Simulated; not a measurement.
# Ge2Sb3O: one candidate of a structure search, part 2 of 3

Where does this trial cell of Ge2Sb3O go when cell and atoms are let free?

DFT PBE, scalar-relativistic, plane waves, PAW.

## Step 4: Full relaxation

The end of the coarse run is made exact in the group found at a tolerance of 0.06 Å and reduced to its primitive cell.

The input, input.yaml:

```yaml
crystal:
  lattice:
    - [3.3319716757, 0.0, 0.0]
    - [0.0, 3.3319716757, 0.0]
    - [0.0, 0.0, 11.2207911958]
  atoms:
    - { symbol: Ge, position: [0.0, 0.0, 0.3142554252] }
    - { symbol: Ge, position: [0.0, 0.0, 0.6857445748] }
    - { symbol: Sb, position: [0.5, 0.5, 0.1301343943] }
    - { symbol: Sb, position: [0.5, 0.5, 0.5] }
    - { symbol: Sb, position: [0.5, 0.5, 0.8698656057] }
    - { symbol: O, position: [0.0, 0.0, 0.0] }
basis:
  ecutwfc: 420
kpoints:
  mp_grid: { grid: [12, 12, 4] }
hamiltonian:
  xc: pbe
scf:
  occupations: { method: gaussian, width: 0.1 }
output:
  forces: true
  stress: true
  eigenvalues: true
relax:
  adjacent_minimum: "off"
  f_tol: 0.01
  max_steps: 80
  cell: { stress_tol: 0.05 }
```

On the command line:

```console
$ dft run input.yaml --threads 1 --pin off --max-ram 2048MiB --backend cpu --events-out ev --progress --plain --runs-dir out
```

The log of the run:

```text
Warning: RAYON_NUM_THREADS=1 ignored (pool sized by the plan → 1); use --threads N
[... 10 set-up lines as earlier in the session ...]
Crystal: 6 atoms, lattice volume = 124.574 Å³
Basis set: ecut = 420 eV, 2477 PW (Γ), exchange–correlation on 48×48×160 points (8 copies of the dense FFT grid, shifted against one another)
Bands: 48, of which v1, the nominal top of the filled ones, is band 40 counted from 1 (39 counted from 0)
[... 1 set-up line as earlier in the session ...]
Space group: P4/mmm (ITA 123), of the structure as read, at distance tolerance 5.0e-5 Å
k-points: 84 of 576
[... 10 set-up lines as earlier in the session ...]
SCF iter   1: F=—  HF=-28607.123157 eV  |F-HF|=—  |Δ(HF+E_count)|=         —  Δρ=2.55e-3  dr2=5.89e-2  ethr=1.77e-3  ⟨swp⟩=7.9  Hψ=15895  notcnv=0
preconditioner: auto → Kerker (q_TF=auto, 2.529 Å⁻¹)  [metal: Δε(μ)=0.017 eV  Ē_g=22.136 eV  σ=0.100 eV  W_gap=0.09  n_scr=36 (ndim 8)  ℏωp=29.6 eV  f_vac=0.000  D(μ)=3.05/eV (n_scr^D=18)]
SCF iter   2: F=—  HF=-28607.118662 eV  |F-HF|=—  |Δ(HF+E_count)|=   4.49e-3  Δρ=1.50e-3  dr2=2.64e-2  ethr=7.46e-5  ⟨swp⟩=1.0  Hψ=4706  notcnv=0
SCF iter   3: F=—  HF=-28607.117512 eV  |F-HF|=—  |Δ(HF+E_count)|=   1.15e-3  Δρ=7.54e-4  dr2=2.99e-3  ethr=3.35e-5  ⟨swp⟩=1.7  Hψ=3888  notcnv=0
SCF iter   4: F=—  HF=-28607.116930 eV  |F-HF|=—  |Δ(HF+E_count)|=   5.82e-4  Δρ=3.93e-4  dr2=3.21e-4  ethr=3.79e-6  ⟨swp⟩=2.0  Hψ=5450  notcnv=0
SCF iter   5: F=—  HF=-28607.116891 eV  |F-HF|=—  |Δ(HF+E_count)|=   3.90e-5  Δρ=1.38e-4  dr2=5.28e-5  ethr=4.06e-7  ⟨swp⟩=2.3  Hψ=7127  notcnv=0
SCF iter   6: F=—  HF=-28607.116884 eV  |F-HF|=—  |Δ(HF+E_count)|=   7.21e-6  Δρ=4.47e-5  dr2=2.44e-6  ethr=6.68e-8  ⟨swp⟩=2.0  Hψ=5569  notcnv=0
SCF iter   7: F=—  HF=-28607.116883 eV  |F-HF|=—  |Δ(HF+E_count)|=   3.55e-7  Δρ=1.08e-5  dr2=3.96e-7  ethr=3.09e-9  ⟨swp⟩=2.0  Hψ=7108  notcnv=0
SCF iter   8: F=-28607.116883 eV  HF=-28607.116883 eV  |F-HF|=1.64e-8  |Δ(HF+E_count)|=   9.55e-9  Δρ=3.41e-6  dr2=2.07e-8  ethr=1.27e-10  ⟨swp⟩=9.1  Hψ=15144  notcnv=0
SCF 1 converged in 8 iterations: F = -28607.116883 eV  dr2 = 2.07e-8
relax step   1: F+E_penalty+E_count = -28607.11688337 eV  Δ(F+E_penalty+E_count) = +0.000e0 eV  max|allowed force component| = 6.757e-2 eV/Å  Δτ_max = 0.0000 Å  P = +0.077 GPa  Ω = 124.574 Å³  (8 SCF iters, dr2 threshold 1.00e-7 eV, accepted)
Crystal: 6 atoms, lattice volume = 124.891 Å³
[... 2 set-up lines as earlier in the session ...]
iter 1 solved again at ethr=8.11e-6 eV; its pass at ethr=3.10e-3 eV (dr2=6.40e-3 eV) is discarded
SCF iter   1: F=—  HF=-28607.120104 eV  |F-HF|=—  |Δ(HF+E_count)|=         —  Δρ=9.00e-4  dr2=6.53e-3  ethr=8.11e-6  ⟨swp⟩=2.0  Hψ=18400  notcnv=0
preconditioner: auto → Kerker (q_TF=auto, 2.528 Å⁻¹)  [metal: Δε(μ)=0.006 eV  Ē_g=8.379 eV  σ=0.100 eV  W_gap=0.03  n_scr=36 (ndim 8)  ℏωp=17.9 eV  f_vac=0.000  D(μ)=3.03/eV (n_scr^D=18)]
SCF iter   2: F=—  HF=-28607.119798 eV  |F-HF|=—  |Δ(HF+E_count)|=   3.06e-4  Δρ=5.59e-4  dr2=3.15e-3  ethr=8.11e-6  ⟨swp⟩=1.0  Hψ=4032  notcnv=0
SCF iter   3: F=—  HF=-28607.119492 eV  |F-HF|=—  |Δ(HF+E_count)|=   3.06e-4  Δρ=1.08e-4  dr2=3.84e-5  ethr=3.99e-6  ⟨swp⟩=1.5  Hψ=4119  notcnv=0
SCF iter   4: F=—  HF=-28607.119462 eV  |F-HF|=—  |Δ(HF+E_count)|=   3.01e-5  Δρ=3.66e-5  dr2=1.75e-6  ethr=4.87e-8  ⟨swp⟩=2.0  Hψ=6080  notcnv=0
SCF iter   5: F=—  HF=-28607.119462 eV  |F-HF|=—  |Δ(HF+E_count)|=   1.98e-7  Δρ=1.86e-5  dr2=5.19e-7  ethr=2.21e-9  ⟨swp⟩=2.0  Hψ=6043  notcnv=0
SCF iter   6: F=-28607.119462 eV  HF=-28607.119462 eV  |F-HF|=3.85e-8  |Δ(HF+E_count)|=   2.03e-9  Δρ=7.00e-6  dr2=8.82e-8  ethr=3.61e-10  ⟨swp⟩=5.4  Hψ=14114  notcnv=0
SCF 2 converged in 6 iterations: F = -28607.119462 eV  dr2 = 8.82e-8
relax step   2: F+E_penalty+E_count = -28607.11946166 eV  Δ(F+E_penalty+E_count) = -2.578e-3 eV  max|allowed force component| = 3.514e-2 eV/Å  Δτ_max = 0.0277 Å  P = -0.241 GPa  Ω = 124.891 Å³  energy of the carried Pulay correction = -2.769e-4 eV  (6 SCF iters, dr2 threshold 2.85e-7 eV, accepted)
Crystal: 6 atoms, lattice volume = 124.598 Å³
Basis set: ecut = 420 eV, 2453 PW (Γ), exchange–correlation on 48×48×160 points (8 copies of the dense FFT grid, shifted against one another)
iter 1 solved again at ethr=7.95e-6 eV; its pass at ethr=3.10e-3 eV (dr2=6.28e-3 eV) is discarded
SCF iter   1: F=—  HF=-28607.122314 eV  |F-HF|=—  |Δ(HF+E_count)|=         —  Δρ=8.36e-4  dr2=6.03e-3  ethr=7.95e-6  ⟨swp⟩=2.2  Hψ=18480  notcnv=0
preconditioner: auto → Kerker (q_TF=auto, 2.529 Å⁻¹)  [metal: Δε(μ)=0.018 eV  Ē_g=8.392 eV  σ=0.100 eV  W_gap=0.10  n_scr=28 (ndim 8)  ℏωp=17.9 eV  f_vac=0.000  D(μ)=2.97/eV (n_scr^D=18)]
SCF iter   2: F=—  HF=-28607.122054 eV  |F-HF|=—  |Δ(HF+E_count)|=   2.60e-4  Δρ=5.10e-4  dr2=2.89e-3  ethr=7.63e-6  ⟨swp⟩=1.0  Hψ=4032  notcnv=0
SCF iter   3: F=—  HF=-28607.121815 eV  |F-HF|=—  |Δ(HF+E_count)|=   2.39e-4  Δρ=8.79e-5  dr2=5.95e-5  ethr=3.66e-6  ⟨swp⟩=1.2  Hψ=4061  notcnv=0
SCF iter   4: F=—  HF=-28607.121789 eV  |F-HF|=—  |Δ(HF+E_count)|=   2.60e-5  Δρ=3.54e-5  dr2=3.77e-6  ethr=7.54e-8  ⟨swp⟩=1.7  Hψ=4343  notcnv=0
iter 5 did not close the SCF: its close was put off for the readings that it lacked (scf_convergence_deferred on its scf_iter line)
SCF iter   5: F=-28607.121788 eV  HF=-28607.121788 eV  |F-HF|=2.94e-7  |Δ(HF+E_count)|=   1.74e-7  Δρ=1.50e-5  dr2=4.49e-7  ethr=4.77e-9  ⟨swp⟩=2.2  Hψ=7051  notcnv=0
SCF iter   6: F=-28607.121788 eV  HF=-28607.121788 eV  |F-HF|=1.42e-7  |Δ(HF+E_count)|=   1.70e-8  Δρ=6.62e-6  dr2=7.04e-8  ethr=5.69e-10  ⟨swp⟩=2.9  Hψ=14285  notcnv=0
SCF 3 converged in 6 iterations: F = -28607.121788 eV  dr2 = 7.04e-8
relax step   3: F+E_penalty+E_count = -28607.12178826 eV  Δ(F+E_penalty+E_count) = -2.327e-3 eV  max|allowed force component| = 3.371e-2 eV/Å  Δτ_max = 0.0116 Å  P = -0.103 GPa  Ω = 124.598 Å³  energy of the carried Pulay correction = -2.092e-5 eV  (6 SCF iters, dr2 threshold 6.00e-7 eV, accepted)
Crystal: 6 atoms, lattice volume = 124.133 Å³
Basis set: ecut = 420 eV, 2445 PW (Γ), exchange–correlation on 48×48×160 points (8 copies of the dense FFT grid, shifted against one another)
iter 1 solved again at ethr=9.71e-6 eV; its pass at ethr=3.10e-3 eV (dr2=7.67e-3 eV) is discarded
SCF iter   1: F=—  HF=-28607.123673 eV  |F-HF|=—  |Δ(HF+E_count)|=         —  Δρ=1.14e-3  dr2=7.65e-3  ethr=9.71e-6  ⟨swp⟩=1.9  Hψ=19648  notcnv=0
preconditioner: auto → Kerker (q_TF=auto, 2.530 Å⁻¹)  [metal: Δε(μ)=0.024 eV  Ē_g=22.148 eV  σ=0.100 eV  W_gap=0.14  n_scr=28 (ndim 8)  ℏωp=29.6 eV  f_vac=0.000  D(μ)=2.97/eV (n_scr^D=18)]
SCF iter   2: F=—  HF=-28607.123300 eV  |F-HF|=—  |Δ(HF+E_count)|=   3.73e-4  Δρ=6.74e-4  dr2=3.56e-3  ethr=9.68e-6  ⟨swp⟩=1.0  Hψ=4032  notcnv=0
SCF iter   3: F=—  HF=-28607.122982 eV  |F-HF|=—  |Δ(HF+E_count)|=   3.18e-4  Δρ=1.06e-4  dr2=7.94e-5  ethr=4.50e-6  ⟨swp⟩=1.2  Hψ=4064  notcnv=0
SCF iter   4: F=—  HF=-28607.122968 eV  |F-HF|=—  |Δ(HF+E_count)|=   1.46e-5  Δρ=3.73e-5  dr2=4.58e-6  ethr=1.01e-7  ⟨swp⟩=2.0  Hψ=4621  notcnv=0
SCF iter   5: F=—  HF=-28607.122968 eV  |F-HF|=—  |Δ(HF+E_count)|=   5.10e-8  Δρ=1.38e-5  dr2=5.41e-7  ethr=5.80e-9  ⟨swp⟩=2.1  Hψ=6026  notcnv=0
SCF iter   6: F=-28607.122967 eV  HF=-28607.122968 eV  |F-HF|=1.47e-7  |Δ(HF+E_count)|=   7.48e-8  Δρ=6.66e-6  dr2=8.00e-8  ethr=3.17e-10  ⟨swp⟩=5.6  Hψ=14889  notcnv=0
SCF 4 converged in 6 iterations: F = -28607.122967 eV  dr2 = 8.00e-8
relax step   4: F+E_penalty+E_count = -28607.12296749 eV  Δ(F+E_penalty+E_count) = -1.179e-3 eV  max|allowed force component| = 5.055e-2 eV/Å  Δτ_max = 0.0112 Å  P = +0.088 GPa  Ω = 124.133 Å³  energy of the carried Pulay correction = +3.851e-4 eV  (6 SCF iters, dr2 threshold 2.50e-7 eV, accepted)
Crystal: 6 atoms, lattice volume = 124.340 Å³
iter 1 solved again at ethr=1.63e-5 eV; its pass at ethr=3.10e-3 eV (dr2=1.28e-2 eV) is discarded
SCF iter   1: F=—  HF=-28607.124684 eV  |F-HF|=—  |Δ(HF+E_count)|=         —  Δρ=1.03e-3  dr2=1.27e-2  ethr=1.63e-5  ⟨swp⟩=1.1  Hψ=14812  notcnv=0
preconditioner: auto → Kerker (q_TF=auto, 2.530 Å⁻¹)  [metal: Δε(μ)=0.007 eV  Ē_g=8.400 eV  σ=0.100 eV  W_gap=0.04  n_scr=28 (ndim 8)  ℏωp=17.9 eV  f_vac=0.000  D(μ)=3.05/eV (n_scr^D=18)]
SCF iter   2: F=—  HF=-28607.124295 eV  |F-HF|=—  |Δ(HF+E_count)|=   3.89e-4  Δρ=5.89e-4  dr2=5.92e-3  ethr=1.60e-5  ⟨swp⟩=1.0  Hψ=4032  notcnv=0
SCF iter   3: F=—  HF=-28607.123903 eV  |F-HF|=—  |Δ(HF+E_count)|=   3.91e-4  Δρ=1.26e-4  dr2=1.12e-4  ethr=7.50e-6  ⟨swp⟩=1.2  Hψ=4062  notcnv=0
SCF iter   4: F=—  HF=-28607.123883 eV  |F-HF|=—  |Δ(HF+E_count)|=   2.01e-5  Δρ=3.86e-5  dr2=3.20e-6  ethr=1.42e-7  ⟨swp⟩=1.8  Hψ=4187  notcnv=0
SCF iter   5: F=—  HF=-28607.123883 eV  |F-HF|=—  |Δ(HF+E_count)|=   2.05e-7  Δρ=1.90e-5  dr2=7.03e-7  ethr=4.04e-9  ⟨swp⟩=2.0  Hψ=5990  notcnv=0
SCF iter   6: F=-28607.123883 eV  HF=-28607.123883 eV  |F-HF|=1.07e-7  |Δ(HF+E_count)|=   2.41e-7  Δρ=8.14e-6  dr2=1.41e-7  ethr=2.05e-10  ⟨swp⟩=5.8  Hψ=15168  notcnv=0
SCF 5 converged in 6 iterations: F = -28607.123883 eV  dr2 = 1.41e-7
relax step   5: F+E_penalty+E_count = -28607.12388282 eV  Δ(F+E_penalty+E_count) = -9.153e-4 eV  max|allowed force component| = 1.337e-2 eV/Å  Δτ_max = 0.0199 Å  P = -0.019 GPa  Ω = 124.340 Å³  energy of the carried Pulay correction = +2.038e-4 eV  (6 SCF iters, dr2 threshold 1.62e-7 eV, accepted)
Crystal: 6 atoms, lattice volume = 124.281 Å³
iter 1 solved again at ethr=1.12e-6 eV; its pass at ethr=3.10e-3 eV (dr2=8.83e-4 eV) is discarded
SCF iter   1: F=—  HF=-28607.124095 eV  |F-HF|=—  |Δ(HF+E_count)|=         —  Δρ=2.95e-4  dr2=8.86e-4  ethr=1.12e-6  ⟨swp⟩=2.4  Hψ=17116  notcnv=0
preconditioner: auto → Kerker (q_TF=auto, 2.530 Å⁻¹)  [metal: Δε(μ)=0.004 eV  Ē_g=22.142 eV  σ=0.100 eV  W_gap=0.02  n_scr=28 (ndim 8)  ℏωp=29.6 eV  f_vac=0.000  D(μ)=3.03/eV (n_scr^D=18)]
SCF iter   2: F=—  HF=-28607.124070 eV  |F-HF|=—  |Δ(HF+E_count)|=   2.50e-5  Δρ=1.60e-4  dr2=3.87e-4  ethr=1.12e-6  ⟨swp⟩=1.0  Hψ=4032  notcnv=0
SCF iter   3: F=—  HF=-28607.124043 eV  |F-HF|=—  |Δ(HF+E_count)|=   2.67e-5  Δρ=3.34e-5  dr2=1.31e-5  ethr=4.90e-7  ⟨swp⟩=1.2  Hψ=4046  notcnv=0
SCF iter   4: F=—  HF=-28607.124025 eV  |F-HF|=—  |Δ(HF+E_count)|=   1.80e-5  Δρ=1.77e-5  dr2=1.14e-6  ethr=1.66e-8  ⟨swp⟩=2.0  Hψ=5492  notcnv=0
SCF iter   5: F=—  HF=-28607.124026 eV  |F-HF|=—  |Δ(HF+E_count)|=   7.96e-7  Δρ=8.61e-6  dr2=1.46e-7  ethr=1.44e-9  ⟨swp⟩=2.0  Hψ=5749  notcnv=0
SCF iter   6: F=-28607.124026 eV  HF=-28607.124026 eV  |F-HF|=5.10e-9  |Δ(HF+E_count)|=   4.62e-9  Δρ=2.17e-6  dr2=1.05e-8  ethr=1.41e-11  ⟨swp⟩=4.0  Hψ=13644  notcnv=0
SCF 6 converged in 6 iterations: F = -28607.124026 eV  dr2 = 1.05e-8
relax step   6: F+E_penalty+E_count = -28607.12402605 eV  Δ(F+E_penalty+E_count) = -1.432e-4 eV  max|allowed force component| = 1.041e-3 eV/Å  Δτ_max = 0.0031 Å  P = +0.003 GPa  Ω = 124.281 Å³  energy of the carried Pulay correction = +2.552e-4 eV  (6 SCF iters, dr2 threshold 1.12e-8 eV, accepted)
Basis set: ecut = 420 eV, 2453 PW (Γ), exchange–correlation on 48×48×150 points (8 copies of the dense FFT grid, shifted against one another)
[... 1 set-up line as earlier in the session ...]
iter 1 solved again at ethr=2.97e-7 eV; its pass at ethr=3.10e-3 eV (dr2=2.35e-4 eV) is discarded
SCF iter   1: F=—  HF=-28607.123090 eV  |F-HF|=—  |Δ(HF+E_count)|=         —  Δρ=3.79e-4  dr2=4.22e-6  ethr=2.97e-7  ⟨swp⟩=3.0  Hψ=25064  notcnv=0
preconditioner: auto → Kerker (q_TF=auto, 2.530 Å⁻¹)  [metal: Δε(μ)=0.007 eV  Ē_g=22.144 eV  σ=0.100 eV  W_gap=0.04  n_scr=28 (ndim 8)  ℏωp=29.6 eV  f_vac=0.000  D(μ)=3.03/eV (n_scr^D=18)]
SCF iter   2: F=—  HF=-28607.123860 eV  |F-HF|=—  |Δ(HF+E_count)|=   7.70e-4  Δρ=1.92e-4  dr2=1.07e-6  ethr=5.34e-9  ⟨swp⟩=1.5  Hψ=4215  notcnv=0
SCF iter   3: F=—  HF=-28607.124112 eV  |F-HF|=—  |Δ(HF+E_count)|=   2.52e-4  Δρ=3.33e-6  dr2=4.57e-9  ethr=1.35e-9  ⟨swp⟩=2.0  Hψ=5222  notcnv=0
SCF iter   4: F=—  HF=-28607.124112 eV  |F-HF|=—  |Δ(HF+E_count)|=   3.69e-8  Δρ=8.79e-7  dr2=1.53e-9  ethr=5.79e-12  ⟨swp⟩=2.0  Hψ=6142  notcnv=0
SCF iter   5: F=—  HF=-28607.124112 eV  |F-HF|=—  |Δ(HF+E_count)|=  3.67e-10  Δρ=4.52e-7  dr2=8.68e-10  ethr=1.94e-12  ⟨swp⟩=2.0  Hψ=4872  notcnv=0
SCF iter   6: F=—  HF=-28607.124112 eV  |F-HF|=—  |Δ(HF+E_count)|=  7.28e-12  Δρ=2.30e-7  dr2=2.80e-10  ethr=1.10e-12  ⟨swp⟩=1.0  Hψ=4033  notcnv=0
SCF iter   7: F=-28607.124112 eV  HF=-28607.124112 eV  |F-HF|=2.91e-11  |Δ(HF+E_count)|=  2.55e-11  Δρ=8.33e-8  dr2=2.76e-11  ethr=1.00e-12  ⟨swp⟩=3.8  Hψ=13127  notcnv=0
SCF 7 converged in 7 iterations: F = -28607.124112 eV  dr2 = 2.76e-11
relax step   7: F+E_penalty+E_count = -28607.12411206 eV  Δ(F+E_penalty+E_count) = -8.601e-5 eV  max|allowed force component| = 9.863e-4 eV/Å  Δτ_max = 0.0000 Å  P = +0.005 GPa  Ω = 124.281 Å³  stress off target by 1.81e-2 GPa  SCF on the basis re-selected at this cell (its energy is not comparable with the rows above)  (7 SCF iters)
basis re-selected at this cell: Δ(F+E_penalty+E_count) = -8.601e-5 eV, ΔP = +0.002 GPa vs the last step (what re-selecting the basis moved, of the pressure what is left beyond the Pulay correction that the steps carried, after the strain that the cell walked since its last selection, with what the two solves' SCF thresholds leave and, on support functions, any second-order correction that the steps lacked; it is no measure of the basis error at this ecutwfc). The dense FFT grid was sized anew with the basis: this SCF ran on 24×24×75 points, the steps before it on 24×24×80, so part of this shift can come from that change (see relax.cell in the input reference). This SCF's stress stands 1.81e-2 GPa from its target on what of the cell is left free (relax.cell.stress_tol is 5.00e-2 GPa) and its largest allowed force component is 9.86e-4 eV/Å (relax.f_tol is 1.00e-2 eV/Å): within both
SCF converged after 7 iterations
Free energy (F): -28607.124112 eV
Harris-Foulkes:  -28607.124112 eV  (|F-HF|=2.91e-11)
Internal energy: -28607.108973 eV  (E = F + TS)
E sigma→0 (E₀):  -28607.116543 eV
Entropy (-TS):   -0.015139 eV (-2.523 meV/atom)
Fermi energy:    11.401078 eV
--- Per-component energies (eV) ---
  E_band       = -649.176004
  E_kinetic    = 1009.982199
  E_local      = -8767.281658  (includes V_loc(G=0)·N_el)
  E_nonlocal   = 1961.040578
  E_hartree    = 3889.465303
  E_xc         = -639.739156
  E_vxc        = -510.938879  (∫ρ·V_xc dr)
  E_paw        = -17910.332284  (= ΣΔE_a)
  E_vpaw       = -2120.911733  (= ΣTr[D̂ρ^β])
  E_aug_tail   = 0.002972  (compensation charges beyond the density's cutoff)
  E_ewald      = -8150.246928
  E_smearing   = -0.015139  (= −TS)
  E_closure    = 0.000000  (closes the sum)
  Σ components = -28607.124112   (vs F -28607.124112, Δ=0.00e0)
--- Forces (eV/Å), atoms counted from 1 ---
  atom   1  Ge     0.00000000     0.00000000     0.00062101
  atom   2  Ge    -0.00000000    -0.00000000    -0.00062101
  atom   3  Sb     0.00000000    -0.00000000    -0.00098629
  atom   4  Sb     0.00000000     0.00000000     0.00000000
  atom   5  Sb    -0.00000000     0.00000000     0.00098629
  atom   6  O     -0.00000000     0.00000000     0.00000000
  max |Σ_I F_I| component: 3.47e-18 eV/Å
--- Stress (GPa, compression-positive) ---
        0.016235      -0.000000      -0.000000
       -0.000000       0.016235       0.000000
       -0.000000       0.000000      -0.018073
  P = ⅓ Tr σ = 0.0048 GPa (0.048 kbar)
--- Band table (eV; the first three rows and the last of 84) ---
  k-point 0: bands = ["-18.2028", "-18.1976", "-18.1916", "-18.1160", "-18.1160", "-18.1122", "-18.1078", "-18.0692", "-18.0692", "-18.0526", "-17.9590", "-17.8897", "-17.8837", "-17.8704", "-17.8704", "-13.4346", "-13.4345", "-13.4082", "-13.4061", "-13.4060", "-13.4058", "-13.4025", "-13.4025", "-13.4012", "-13.4012", "-6.2464", "-1.3686", "-0.4042", "0.6040", "3.0104", "4.5578", "8.5512", "8.5512", "8.6712", "9.6269", "10.5768", "11.7188", "11.7188", "12.6944", "12.6944", "14.2403", "14.2403", "14.3657", "14.8958", "15.6440", "15.9950", "16.0516", "16.0516"]
  k-point 1: bands = ["-18.2028", "-18.1976", "-18.1916", "-18.1160", "-18.1160", "-18.1122", "-18.1078", "-18.0691", "-18.0691", "-18.0526", "-17.9590", "-17.8897", "-17.8837", "-17.8704", "-17.8704", "-13.4346", "-13.4345", "-13.4082", "-13.4061", "-13.4060", "-13.4058", "-13.4025", "-13.4025", "-13.4012", "-13.4012", "-6.2463", "-1.3905", "-0.3506", "0.6010", "2.8075", "4.9046", "8.1924", "8.5521", "8.5521", "9.4956", "11.2947", "11.6724", "11.6724", "12.8234", "12.8234", "13.5765", "14.1083", "14.1083", "15.6493", "15.8349", "16.0386", "16.0695", "16.0695"]
  k-point 2: bands = ["-18.2028", "-18.1976", "-18.1916", "-18.1160", "-18.1160", "-18.1122", "-18.1078", "-18.0691", "-18.0691", "-18.0526", "-17.9590", "-17.8897", "-17.8837", "-17.8703", "-17.8703", "-13.4346", "-13.4345", "-13.4082", "-13.4061", "-13.4060", "-13.4058", "-13.4025", "-13.4025", "-13.4012", "-13.4012", "-6.2463", "-1.4107", "-0.2967", "0.5975", "2.6440", "5.2585", "7.7358", "8.5530", "8.5530", "9.4597", "11.6321", "11.6321", "12.1588", "12.7692", "12.9687", "12.9687", "13.9569", "13.9569", "15.8469", "16.0849", "16.0849", "16.1000", "16.5479"]
  k-point 83: bands = ["-18.1673", "-18.1571", "-18.1488", "-18.1371", "-18.1371", "-18.0910", "-18.0873", "-18.0863", "-18.0863", "-18.0129", "-17.9280", "-17.8909", "-17.8909", "-17.8504", "-17.8496", "-13.4274", "-13.4272", "-13.4123", "-13.4123", "-13.4099", "-13.4099", "-13.3917", "-13.3893", "-13.3888", "-13.3887", "-5.5318", "2.9083", "3.7530", "4.4976", "4.7645", "4.8606", "5.8195", "5.8195", "6.5455", "6.5455", "8.4521", "8.7766", "8.7766", "8.8658", "8.8658", "9.1147", "10.9913", "11.7605", "12.1798", "12.5031", "12.5031", "13.4380", "13.4380"]
--- Relaxed structure (6 steps of the walk, 6 accepted, 1 SCFs on fresh bases) ---
  F+E_penalty+E_count = -28607.12411206 eV   max|allowed force component| = 9.863e-4 eV/Å   (the final SCF, on the basis selected at the relaxed cell)
  cell:  # Å, volume = 124.2814 Å³
    - [3.365148758391049, 2.3128045378780166e-33, 4.400755039098004e-33]
    - [2.3128045378780166e-33, 3.365148758391049, 8.030571312076447e-34]
    - [1.427916448241666e-32, 2.7043856504830804e-33, 10.974826352043085]
  atoms:
    - { symbol: Ge, position: [3.6965455923399607e-34, 3.763119146604588e-36, 0.31715419730239536] }
    - { symbol: Ge, position: [3.8410506952772576e-34, 3.763119146604502e-36, 0.6828458026976048] }
    - { symbol: Sb, position: [0.5000000000000001, 0.5000000000000001, 0.1320165261630484] }
    - { symbol: Sb, position: [0.5000000000000001, 0.5000000000000001, 0.5000000000000001] }
    - { symbol: Sb, position: [0.5000000000000001, 0.5000000000000001, 0.8679834738369517] }
    - { symbol: O, position: [-7.14426612824749e-34, 4.666267741789772e-36, -2.5363903962848304e-20] }
```

Wall time 3.5 min (1 thread of Arm Neoverse V1, shared host); peak memory 0.64 GiB.

Step by step:

| step | E - E(step 1) (eV/cell) | largest force component (eV/Å) | pressure (GPa) | volume (Å³) |
| --- | --- | --- | --- | --- |
| 1 | 0.0000 | 0.0676 | 0.08 | 124.57 |
| 2 | -0.0026 | 0.0351 | -0.24 | 124.89 |
| 3 | -0.0049 | 0.0337 | -0.10 | 124.60 |
| 4 | -0.0061 | 0.0506 | 0.09 | 124.13 |
| 5 | -0.0070 | 0.0134 | -0.02 | 124.34 |
| 6 | -0.0071 | 0.0010 | 0.00 | 124.28 |
| 7 | -0.0072 | 0.0010 | 0.00 | 124.28 |

Step 1 is the start. Step 7 repeats the geometry before it on a plane-wave basis chosen anew for that cell, so its energy need not be comparable with the rows above.

|  | before | after | change |
| --- | --- | --- | --- |
| a (Å) | 3.332 | 3.365 | +1.0 % |
| b (Å) | 3.332 | 3.365 | +1.0 % |
| c (Å) | 11.221 | 10.975 | -2.2 % |
| volume (Å³/atom) | 20.76 | 20.71 | -0.2 % |
| shortest distance (Å) | 2.772 | 2.786 | +0.5 % |
| space group (0.01 Å) | P4/mmm | P4/mmm | same |

The run keeps the 16 symmetry operations of the start, so it could not have lowered the symmetry.

(Continued in part 3 of 3.)
